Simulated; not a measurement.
BaZrO3:

```xyz
5
Lattice="4.1913 0.0000 0.0000 0.0000 4.1913 0.0000 0.0000 0.0000 4.1913" Properties=species:S:1:pos:R:3 pbc="T T T"
Ba    0.0000    0.0000    0.0000
Zr    2.0957    2.0957    2.0957
O     2.0957    2.0957    0.0000
O     2.0957    0.0000    2.0957
O     0.0000    2.0957    2.0957
```

Base run:

* Program: an electronic-structure code
* Functional: LDA
* Potentials or basis: built-in PAW
* Cutoff: 420 eV
* Density cutoff: 1680 eV
* k mesh: 6 × 6 × 6
* Occupations: fixed
* Spin: no spin polarisation

Its results: band gap on the k mesh 3.13 eV, indirect (least direct gap 3.32 eV); pressure -5.2 GPa.

The run is repeated on the same cell with these changes: functional from LDA to r2SCAN; cutoff from 420 eV to 500 eV; density cutoff from 1680 eV to 2000 eV; level from lda to r2scan. What comes out?

Band gap on the k mesh 3.76 eV, indirect (least direct gap 3.97 eV); pressure 1.6 GPa.

Caveats: spin-orbit coupling is left out, which moves the levels of the heavy elements; the PAW data sets come from PBE, with cores solved anew for the run's functional, which leaves a small shift of forces and pressure.

Not every run made on this cell is shown here.

Wall-clock times with 5 atoms in the input: LDA band structure, 1.2 s; r2SCAN band structure, 2.8 s. They ran on 2 threads of AMD EPYC 7R13 (Zen 3). This isn't a like-for-like benchmark. The hosts were shared, so the times are rough. The program was a development build.
